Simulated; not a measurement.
**SnH2 (triplet): trial inputs and their diagnosis at distance Sn1–H2 = 2.108 Å**

3 inputs are run for SnH2 (triplet) as typed; the log has to tell whether the result can be used and what must change.

Program: an electronic-structure code, Gaussian basis. Level of theory: the settings change from run to run. These are calculated values, not measurements.

19 further runs of the same task are left out: 16 that didn't finish, 3 set aside as unsound or not needed.

## 1. What is computed

The geometry derives from a PBE0/def2-TZVP stationary point (not a proven minimum). One bond is set to the value named and the two fragments are kept rigid. No spin-orbit coupling is included. Elements past krypton take def2 core potentials.

3 atoms, charge 0, spin multiplicity 3.

Atoms are counted from 1 here; the program's logs count them from 0.

Bond lengths: Sn1–H2 2.108 Å, Sn1–H3 1.715 Å. Angles: H2–Sn1–H3 119.7°.

## 2. Try 1

in.yaml reads:

```yaml
crystal:
  periodic: [false, false, false]
  atoms:
    - {symbol: Sn, position_ang: [0.000000, -0.016040, 0.002837]}
    - {symbol: H, position_ang: [0.000000, 1.043280, -1.819663]}
    - {symbol: H, position_ang: [0.000000, 0.845804, 1.485590]}
basis:
  gaussian: {orbitals: def2-SVP}
magnetization: {spin_polarized: false, initial_magnetization: 2}
correlation: {active_space: {ras: {orbitals: [2, 2, 23], electrons: 3, max_holes: 2, max_particles: 2}, fixed_orbitals: true}}
```

On the command line:

```console
$ dft run in.yaml --threads 1 --pin off --events-out ev --progress --plain --max-ram 2393MiB
```

What it wrote:

```text
Functional definition: HF
  name "HF"
  cite "Fock, Z. Phys. 61, 126 (1930) doi:10.1007/BF01340294"
  parent pbe
  exchange = exact_x
  correlation = 0
444 factors; integrals over basis functions are off by at most 6.3e-4 eV
mean field evaluation 1: about -5834.0754 eV, gradient 6.1e0 eV
mean field evaluation 2: about -5834.0985 eV, gradient 6.1e0 eV
mean field evaluation 4: about -5834.5812 eV, gradient 1.1e0 eV
mean field evaluation 8: about -5834.6036 eV, gradient 1.2e-1 eV
mean field -5834.60419033 eV, -214.4177491578 hartree, gradient 1.7e-6 eV, S^2 2.000000; 0 other end points of the search recorded, 0 dependent functions left out
reference -5834.60419033 eV, -214.4177491578 hartree; 13, 11 occupied and 23, 25 virtual orbitals, 444 factors
Error: 3 electrons in 27 orbitals form no window around the highest filled level of the reference
```

It took 0.57 s on 1 thread of Intel Xeon Platinum 8259CL at 2.50GHz, shared host.

Diagnosis: The run stopped with an error. The electron count of the restricted space is wrong. To mend it, count the correlated electrons again.

## 3. Try 2

in.yaml reads:

```yaml
crystal:
  periodic: [false, false, false]
  atoms:
    - {symbol: Sn, position_ang: [0.000000, -0.016040, 0.002837]}
    - {symbol: H, position_ang: [0.000000, 1.043280, -1.819663]}
    - {symbol: H, position_ang: [0.000000, 0.845804, 1.485590]}
basis:
  gaussian: {orbitals: def2-SVP}
magnetization: {spin_polarized: false, initial_magnetization: 2}
correlation: {method: sc_nevpt2, electrons: all}
```

Launched as before.

What it wrote:

```text
Error: this correlation method needs an active space: name one as the reference
```

It took 0.03 s on 1 thread of Intel Xeon Platinum 8259CL at 2.50GHz, shared host.

What is wrong: The run was refused. This method needs an active space and has none. To mend it, add an active_space block.

## 4. Try 3

in.yaml reads:

```yaml
crystal:
  periodic: [false, false, false]
  atoms:
    - {symbol: Sn, position_ang: [0.000000, -0.008488, 0.001501]}
    - {symbol: H, position_ang: [0.000000, 0.552104, -0.962966]}
    - {symbol: H, position_ang: [0.000000, 0.447599, 0.786174]}
basis:
  gaussian: {orbitals: def2-SVP}
magnetization: {spin_polarized: false, initial_magnetization: 2}
correlation: {active_space: {window: {electrons: 4, orbitals: 4}, fixed_orbitals: true, states: [{multiplicity: 3, weights: [1, 1, 1]}], root: 0}}
```

Launched as before.

What it wrote:

```text
Functional definition: HF
  name "HF"
  cite "Fock, Z. Phys. 61, 126 (1930) doi:10.1007/BF01340294"
  parent pbe
  exchange = exact_x
  correlation = 0
748 factors; integrals over basis functions are off by at most 1.9e-7 eV
mean field evaluation 1: about -5810.4873 eV, gradient 1.2e1 eV
mean field evaluation 2: about -5810.5013 eV, gradient 1.2e1 eV
mean field evaluation 4: about -5811.1234 eV, gradient 1.1e0 eV
mean field evaluation 8: about -5811.1315 eV, gradient 1.6e-3 eV
mean field -5811.13151926 eV, -213.5551444064 hartree, gradient 7.0e-7 eV, S^2 2.000000; 0 other end points of the search recorded, 0 dependent functions left out
reference -5811.13151926 eV, -213.5551444064 hartree; 13, 11 occupied and 23, 25 virtual orbitals, 748 factors
state -5811.13519665 eV, -213.5552795478 hartree
state -5805.15112253 eV, -213.3353688803 hartree
state -5805.11012372 eV, -213.3338622016 hartree
Total energy: -5811.13519665 eV, -213.5552795478 hartree
```

It took 0.87 s on 1 thread of Intel Xeon Platinum 8259CL at 2.50GHz, shared host.

Diagnosis: The run converged, which proves nothing about the input. The coordinates are scaled by the bohr-ångström factor. The shortest distance is 0.91 Å, against 1.72 Å in the geometry of step 1. Its energy belongs to another geometry. Fix: restore the coordinates in ångström.

## 5. How the runs ended

| try | level | ended | cause | time |
| --- | --- | --- | --- | --- |
| 1 | CISD/def2-SVP | stopped by an error | the electron count of the restricted space is wrong | 0.57 s |
| 2 | 'sc_nevpt2'/def2-SVP | refused | this method needs an active space and has none | 0.03 s |
| 3 | CASCI(4,4)/def2-SVP | converged | the coordinates are scaled by the bohr-ångström factor | 0.87 s |

1 stopped by an error, 1 refused, 1 converged. The input that converges on a wrong geometry or spin is the dangerous one: no error points at it, so geometry and ⟨S²⟩ have to be checked.
